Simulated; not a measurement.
CrN2: the effect of fixed moment

CrN2:

```xyz
6
Lattice="3.9018 0.0000 0.0000 0.0000 4.8095 0.0000 0.0000 0.0000 2.7842" Properties=species:S:1:pos:R:3 pbc="T T T"
Cr    0.0000    0.0000    0.0000
Cr    1.9509    2.4048    1.3921
N     3.3796    2.8317    0.0000
N     0.5222    1.9778    0.0000
N     1.4287    4.3825    1.3921
N     2.4731    0.4270    1.3921
```

The cell comes from a database or a generator and needn't be the stable form of this composition.

Alike in all runs:

```yaml
Program: an electronic-structure code
Task: single point
Functional: PBEsol
Potentials_or_basis: built-in PAW
Cutoff: "420 eV (not typed: the program's choice for these potentials)"
k_mesh: 6 × 5 × 8
Occupations: fermi-dirac, width 0.05 eV
```

**Question.** One run gave: energy over the lowest run 226.5 meV/atom; pressure -17.7 GPa; largest force 0.10 eV/Å. Which fixed moment did it use?
A. 3
B. 0
C. 4.5
D. 7.5
E. 6

**Answer.** B.

```tsv
fixed moment	spin	starting moments	energy over the lowest run (meV/atom)	pressure (GPa)	largest force (eV/Å)
0	collinear spin, program default start	-	226.5	-17.7	0.10
1.5	collinear spin, ferromagnetic start	[0.75, 0.75, 0.0, 0.0, 0.0, 0.0] μB	157.7	-15.6	0.04
3	collinear spin, ferromagnetic start	[1.5, 1.5, 0.0, 0.0, 0.0, 0.0] μB	69.1	-13.1	0.04
4.5	collinear spin, ferromagnetic start	[2.25, 2.25, 0.0, 0.0, 0.0, 0.0] μB	0.0	-9.1	0.06
6	collinear spin, ferromagnetic start	[3.0, 3.0, 0.0, 0.0, 0.0, 0.0] μB	129.1	-2.4	0.75
7.5	collinear spin, ferromagnetic start	[3.75, 3.75, 0.0, 0.0, 0.0, 0.0] μB	330.7	6.1	1.39
9	collinear spin, ferromagnetic start	[4.5, 4.5, 0.0, 0.0, 0.0, 0.0] μB	705.8	18.8	2.86
12	collinear spin, ferromagnetic start	[6.0, 6.0, 0.0, 0.0, 0.0, 0.0] μB	1848.1	53.2	6.43
```

Caveats: the total moment is fixed, so each spin has its own Fermi level; the PAW data sets come from PBE, with cores solved anew for the run's functional, which leaves a small shift of forces and pressure; the thresholds are loose for stress; forces of over 1 eV/Å show positions far from the minimum, so gaps and moduli don't describe the material at rest (some runs); the pressure on the cell as given is tens of GPa (some runs).

Timing: 8 timed runs behind this (PBEsol single point; inputs of 6 atoms) took 4 to 14 s of wall time each (median 9.4 s), on 2 threads of Arm Neoverse V1. Launch command: `dft run input.yaml --threads 2 --pin off --max-ram 5632MiB --backend cpu --events-out ev --progress --plain --runs-dir out`. The hosts were shared, and the program was a development build.
